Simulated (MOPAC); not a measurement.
# C7H11N (cyclohexanecarbonitrile) at PM6-ORG

We compute a geometry optimisation of C7H11N (cyclohexanecarbonitrile). 

Program for the calculation: MOPAC 23.2.5.

1 further run of the same task is left out (set aside as unsound or not needed).

## 1. The molecule

The species is C7H11N (19 atoms), meant as a singlet with charge 0. SMILES: `N#CC1CCCCC1`. All atoms were displaced at random from a relaxed shape. The run starts from this shape.

Some bond lengths: N1–C2 1.143 Å, C2–C3 1.447 Å, C3–C4 1.545 Å, C4–C5 1.536 Å, C5–C6 1.526 Å, C6–C7 1.522 Å, C3–C8 1.538 Å, C7–C8 1.552 Å, C3–H9 1.093 Å, C4–H10 1.108 Å, C4–H11 1.051 Å, C5–H12 1.085 Å, C5–H13 1.093 Å, C6–H14 1.087 Å, C6–H15 1.073 Å, C7–H16 1.098 Å. Some angles: N1–C2–C3 179.3°, C2–C3–C4 109.1°, C2–C3–C8 109.7°, C4–C3–C8 110.7°, C3–C4–C5 110.6°, C4–C5–C6 111.2°, C5–C6–C7 110.6°, C6–C7–C8 109.9°, C3–C8–C7 110.9°, C2–C3–H9 108.3°.

## 2. A structure relaxation at PM6-ORG

Input file run.mop:

```
PM6-ORG GNORM=0.05 BONDS GRADIENTS DISP CYCLES=300 AUX(PRECISION=6) THREADS=1
optimise of C7H11N

N     -1.329111     2.476002     1.231881
C     -0.859735     1.434910     1.274195
C     -0.263215     0.119017     1.345669
C      1.197924     0.198169     0.851123
C      1.245188     0.556397    -0.641378
C      0.443620    -0.440512    -1.474164
C     -1.006379    -0.477589    -1.013939
C     -1.074505    -0.865633     0.486981
H     -0.274666    -0.207653     2.388454
H      1.634243    -0.812438     0.974084
H      1.729807     0.898832     1.425545
H      2.279351     0.577773    -0.969061
H      0.811241     1.551024    -0.769591
H      0.858029    -1.437600    -1.349663
H      0.473513    -0.171665    -2.513005
H     -1.485379     0.504067    -1.129879
H     -1.585649    -1.224042    -1.577064
H     -2.123501    -0.854427     0.817104
H     -0.672163    -1.849208     0.620492
```

Run with:

```sh
$ mopac run.mop
```

**Question.** What will come out? Wanted: total energy at the end; dipole moment; HOMO energy; LUMO energy; HOMO–LUMO gap; dispersion energy; heat of formation.

Answer, from the run:

Level: PM6-ORG.

| quantity | value |
| --- | --- |
| total energy at the end | -43.28924 Eh |
| dipole moment | 3.09 D |
| HOMO energy | -11.52 eV |
| LUMO energy | 1.57 eV |
| HOMO–LUMO gap | 13.09 eV |
| dispersion energy | -148.97 kJ/mol |
| heat of formation | 4.8 kcal/mol |

At the final geometry: Some bond lengths: N1–C2 1.155 Å, C2–C3 1.457 Å, C3–C4 1.543 Å, C4–C5 1.535 Å, C5–C6 1.535 Å, C6–C7 1.535 Å, C3–C8 1.543 Å, C7–C8 1.535 Å, C3–H9 1.114 Å, C4–H10 1.104 Å, C4–H11 1.102 Å, C5–H12 1.101 Å, C5–H13 1.103 Å, C6–H14 1.103 Å, C6–H15 1.101 Å, C7–H16 1.103 Å. Some angles: N1–C2–C3 179.9°, C2–C3–C4 110.7°, C2–C3–C8 110.7°, C4–C3–C8 110.8°, C3–C4–C5 112.2°, C4–C5–C6 111.2°, C5–C6–C7 111.2°, C6–C7–C8 111.2°, C3–C8–C7 112.2°, C2–C3–H9 107.1°. The optimisation took 50 steps and changed the energy by -0.200 eV. The measured heat of formation at 298 K is 1.1 kcal/mol (CRC Handbook of Chemistry and Physics); the method is off by +3.7 kcal/mol.

**Sources of the measured values.**

From CRC Handbook of Chemistry and Physics, for the gas at 298.15 K: heat of formation 1.1 kcal/mol.

The MOPAC run behind this (19 atoms in its input) took 0.22 s of wall time on one thread of Arm Neoverse V1. The host was shared, so the time is rough.
